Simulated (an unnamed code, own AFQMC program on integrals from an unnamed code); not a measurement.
# AlGeH2 (doublet): AFQMC on the coupled-cluster ladder at scale of all distances = 1.510, cc-pVDZ, part 2 of 2

unnamed code, Gaussian basis, and an in-house AFQMC program on its integrals; all values are calculated; cc-pVDZ, frozen cores. Earlier steps stand in the parts before.

**9. CCSDT(Q) on UHF**

in.yaml

```yaml
crystal:
  periodic: [false, false, false]
  atoms:
    - {symbol: Ge, position_ang: [0.000000, 0.005010, 1.016274]}
    - {symbol: Al, position_ang: [0.000000, -0.110979, -2.532194]}
    - {symbol: H, position_ang: [0.000000, 2.045435, -0.609348]}
    - {symbol: H, position_ang: [0.000000, 0.564300, -4.846960]}
basis:
  gaussian: {orbitals: cc-pVDZ}
magnetization: {spin_polarized: true, initial_magnetization: 1}
correlation: {method: ccsdt_q, electrons: outside_noble_gas}
```

Command:

```
$ dft run in.yaml --threads 1 --pin off --events-out ev --progress --plain --max-ram 1382MiB
```

The program printed, cut to the lines that bear on the results:

```text
Functional definition: HF
  name "HF"
  cite "Fock, Z. Phys. 61, 126 (1930) doi:10.1007/BF01340294"
  parent pbe
[...]
1057 factors; integrals over basis functions are off by at most 1.6e-7 eV
[...]
mean field -63081.89020753 eV, -2318.2167066857 hartree, gradient 5.8e-6 eV, S^2 1.972756; 32 other end points of the search recorded, 0 dependent functions left out
determinant -63081.89020753 eV, -2318.2167066857 hartree, with singles and doubles -63085.99169714 eV, -2318.3674336488 hartree
determinant -63081.74483397 eV, -2318.2113643060 hartree, with singles and doubles -63085.98960167 eV, -2318.3673566418 hartree
determinant -63081.56043751 eV, -2318.2045878610 hartree, with singles and doubles -63085.93448715 eV, -2318.3653312206 hartree
determinant -63081.54553346 eV, -2318.2040401472 hartree, with singles and doubles -63085.93109657 eV, -2318.3652066191 hartree
[...]
determinant -63081.71792897 eV, -2318.2103755656 hartree, with singles and doubles -63085.99474325 eV, -2318.3675455915 hartree
determinant -63081.71792897 eV, -2318.2103755656 hartree, with singles and doubles -63086.09433104 eV, -2318.3712053753 hartree
determinant -63081.22779383 eV, -2318.1923634315 hartree, with singles and doubles -63086.08126830 eV, -2318.3707253284 hartree
19 core orbitals not correlated: weight in the atoms' cores, before any rotation towards them, 1.000 or more for the frozen orbitals, at most 0.000 for the correlated occupied ones
reference -63081.89020753 eV, -2318.2167066857 hartree; 5, 4 occupied and 31, 32 virtual orbitals, 1057 factors
second order -2.62762520 eV of doubles, -0.00000000 eV of singles
cycle   1  -3.30028589 eV  change   -6.7e-1 eV  update   1.1e-1
[...]
cycle  44  -4.53104423 eV  change   -2.5e-7 eV  update   1.6e-7
perturbative correction -0.03422213 eV, -0.0012576400 hartree
Total energy: -63086.45547389 eV, -2318.3844771300 hartree
```

It took 2.1 min on 1 thread of Intel Xeon Platinum 8259CL at 2.50GHz (Skylake/Cascade Lake), shared host; peak memory 0.28 GiB.

From the report: ⟨S²⟩ of the determinant 1.973 (pure doublet: 0.75); correlation -4.5653 eV; T1 0.132; largest double amplitude 0.18. The determinant is far from a pure spin state, so its energy mixes those of several spin states (harmless only where they are near-degenerate, as at dissociation).

**10. Phaseless AFQMC, CISD trial on UHF**

It reads the integrals that the CCSD(T) run on this determinant wrote.

Command:

```
$ afqmc ham --method phaseless --trial cisd --walkers 60 --populations 1 --least-time 40 --time-step 0.005 --steps-per-block 50 --equilibration-blocks 40 --max-blocks 300 --target-error 0.00072 --factor-cut 1e-05 --start spin_pure --seed 8371 --release-times 0.24,0.51,0.99,1.62,2.4 --release-step 0.03 --release-every 4 --taylor-order 6
```

The program printed:

```text
orbitals 36  electrons 5 4  factors 242 of 596
reference energy -2318.21670607 Eh
CCSD correlation -0.15347686 Eh in 22 cycles, weight of the determinant in the CISD state 0.6507
energy of the start -2318.326820 Eh
 block  time / (1/Eh)  mean weight  energy / Eh
     1     0.250  0.9997  -2318.338852
     2     0.500  0.9984  -2318.344541
     3     0.750  1.0003  -2318.352722
     4     1.000  1.0001  -2318.356338
     5     1.250  1.0003  -2318.357938
     6     1.500  1.0004  -2318.363150
     7     1.750  0.9985  -2318.365720
     8     2.000  1.0000  -2318.373506
     9     2.250  1.0001  -2318.376527
    10     2.500  1.0004  -2318.382134
    17     4.250  0.9991  -2318.377070
    25     6.250  1.0005  -2318.379176
    33     8.250  0.9996  -2318.372497
    41    10.250  1.0002  -2318.380345
    49    12.250  1.0003  -2318.387123
    57    14.250  1.0012  -2318.380425
    65    16.250  0.9992  -2318.376799
    73    18.250  1.0007  -2318.376722
    81    20.250  1.0002  -2318.383827
    89    22.250  0.9996  -2318.382257
    97    24.250  1.0007  -2318.375993
   105    26.250  0.9980  -2318.374198
   113    28.250  1.0002  -2318.375595
   121    30.250  0.9985  -2318.378112
   129    32.250  1.0028  -2318.376210
   137    34.250  1.0001  -2318.383846
   145    36.250  0.9983  -2318.378104
   153    38.250  0.9975  -2318.400760
   161    40.250  0.9992  -2318.386870
   169    42.250  0.9948  -2318.389057
   177    44.250  0.9982  -2318.382001
   185    46.250  0.9991  -2318.374410
   193    48.250  1.0007  -2318.383855
   201    50.250  1.0017  -2318.388366
   209    52.250  0.9999  -2318.387385
   217    54.250  0.9999  -2318.380283
   225    56.250  0.9988  -2318.386455
   233    58.250  0.9986  -2318.386676
   241    60.250  0.9999  -2318.379818
   249    62.250  0.9992  -2318.371327
   257    64.250  0.9999  -2318.373662
   265    66.250  1.0004  -2318.384596
   273    68.250  1.0003  -2318.380658
   281    70.250  0.9992  -2318.381544
   289    72.250  0.9999  -2318.373862
   297    74.250  1.0004  -2318.380668
   305    76.250  0.9986  -2318.397207
   313    78.250  1.0005  -2318.369538
   321    80.250  1.0025  -2318.394199
   329    82.250  0.9976  -2318.379734
   337    84.250  1.0008  -2318.378247
blocks merged  error / Eh  count
     1  0.000343  300
     2  0.000447  150
     4  0.000572  75
     8  0.000740  37
    16  0.000898  18
    32  0.000873  9
released: time / (1/Eh)  energy / Eh  error  mean overlap
  0.24  -2318.380903  0.000856  0.9990
  0.51  -2318.381516  0.000765  1.0046
  0.99  -2318.382598  0.000815  1.0024
  1.62  -2318.382802  0.001008  0.9991
  2.40  -2318.382881  0.001238  1.0041
energy -2318.380741 +/- 0.000898 Eh
```

Energy -63086.3538 ± 0.0244 eV. Caveats: constraint bias not in the error.

**11. Phaseless AFQMC, single-determinant trial on UHF**

It reads the integrals that the CCSD(T) run on this determinant wrote.

Command:

```
$ afqmc ham --method phaseless --trial hf --walkers 120 --populations 1 --least-time 40 --time-step 0.005 --steps-per-block 20 --equilibration-blocks 160 --max-blocks 600 --target-error 0.00216 --factor-cut 1e-05 --start spin_pure --seed 2684 --taylor-order 6
```

The program printed:

```text
orbitals 36  electrons 5 4  factors 242 of 596
reference energy -2318.21670607 Eh
CCSD correlation -0.15347686 Eh in 22 cycles, weight of the determinant in the CISD state 0.6507
energy of the start -2318.234974 Eh
 block  time / (1/Eh)  mean weight  energy / Eh
     1     0.100  0.9995  -2318.250737
     2     0.200  0.9989  -2318.265570
     3     0.300  1.0020  -2318.279243
     4     0.400  1.0008  -2318.286498
     5     0.500  1.0006  -2318.295884
     6     0.600  1.0014  -2318.302946
     7     0.700  0.9998  -2318.310764
     8     0.800  1.0013  -2318.318176
     9     0.900  1.0004  -2318.326331
    10     1.000  1.0009  -2318.333030
    15     1.500  1.0004  -2318.345380
    29     2.900  0.9985  -2318.376197
    43     4.300  1.0004  -2318.372854
    57     5.700  1.0002  -2318.383678
    71     7.100  1.0004  -2318.396338
    85     8.500  0.9997  -2318.383952
    99     9.900  0.9981  -2318.377105
   113    11.300  0.9994  -2318.375651
   127    12.700  1.0000  -2318.374976
   141    14.100  1.0002  -2318.385532
   155    15.500  0.9992  -2318.380235
   169    16.900  0.9996  -2318.380545
   183    18.300  1.0013  -2318.381459
   197    19.700  1.0003  -2318.369829
   211    21.100  1.0001  -2318.372206
   225    22.500  0.9996  -2318.369562
   239    23.900  1.0003  -2318.384891
   253    25.300  1.0008  -2318.372990
   267    26.700  0.9994  -2318.359257
   281    28.100  0.9993  -2318.373284
   295    29.500  1.0008  -2318.365900
   309    30.900  1.0001  -2318.366687
   323    32.300  1.0000  -2318.371512
   337    33.700  0.9999  -2318.372428
   351    35.100  0.9990  -2318.405312
   365    36.500  0.9998  -2318.387564
   379    37.900  0.9991  -2318.386969
   393    39.300  1.0000  -2318.393660
   407    40.700  0.9997  -2318.382871
   421    42.100  0.9999  -2318.386480
   435    43.500  0.9999  -2318.388766
   449    44.900  0.9998  -2318.382299
   463    46.300  0.9998  -2318.379994
   477    47.700  1.0004  -2318.368933
   491    49.100  0.9999  -2318.372077
   505    50.500  0.9991  -2318.379765
   519    51.900  1.0005  -2318.388123
   533    53.300  0.9998  -2318.380118
   547    54.700  0.9992  -2318.381856
blocks merged  error / Eh  count
     1  0.000510  400
     2  0.000696  200
     4  0.000931  100
     8  0.001229  50
    16  0.001584  25
    32  0.002002  12
energy -2318.377800 +/- 0.001584 Eh
```

Hardware: 1 thread of Intel Xeon Platinum 8259CL at 2.50GHz (Skylake/Cascade Lake), shared host.

Energy -63086.2738 ± 0.0431 eV. The run doesn't count as converged. Caveats: constraint bias not in the error; error not settled. The error still grows with block length (0.0334 to 0.0545 eV), so the bar may be too small.

**12. AFQMC on the ladder**

On the UHF determinant, counted from CCSDT(Q) (a yardstick, not exact):

```csv
level,energy (eV),from CCSDT(Q) (meV),statistical error (meV)
HF,-63081.8902,+4565.3,
MP2,-63084.5178,+1937.7,
CCSD,-63086.0665,+389.0,
CCSD(T),-63086.2777,+177.8,
CCSDT(Q),-63086.4555,0.0,
"Phaseless AFQMC, CISD trial, step 0.005, 60 walkers",-63086.3538,+101.7,24.4
```

The functionals' totals stand on their own zeros and serve differences with other points: PBE -63128.711 eV; r2SCAN -63139.529 eV; PBE0 -63130.375 eV; B3LYP -63142.883 eV; wB97M-V -63136.784 eV; B2PLYP -63125.877 eV.

**13. Results**

This closing draws on all 2 parts.

```
                                        quantity              value
                    CCSD(T) on UHF from CCSDT(Q)         +177.8 meV
Phaseless AFQMC, CISD trial on UHF from CCSDT(Q)  +101.7 ± 24.4 meV
```

In words: On UHF the phaseless walk with the CISD trial lies +101.7 meV from CCSDT(Q), 4 times its error bar. Error bars are statistical and leave out the constraint, the time step and what remains of the start.
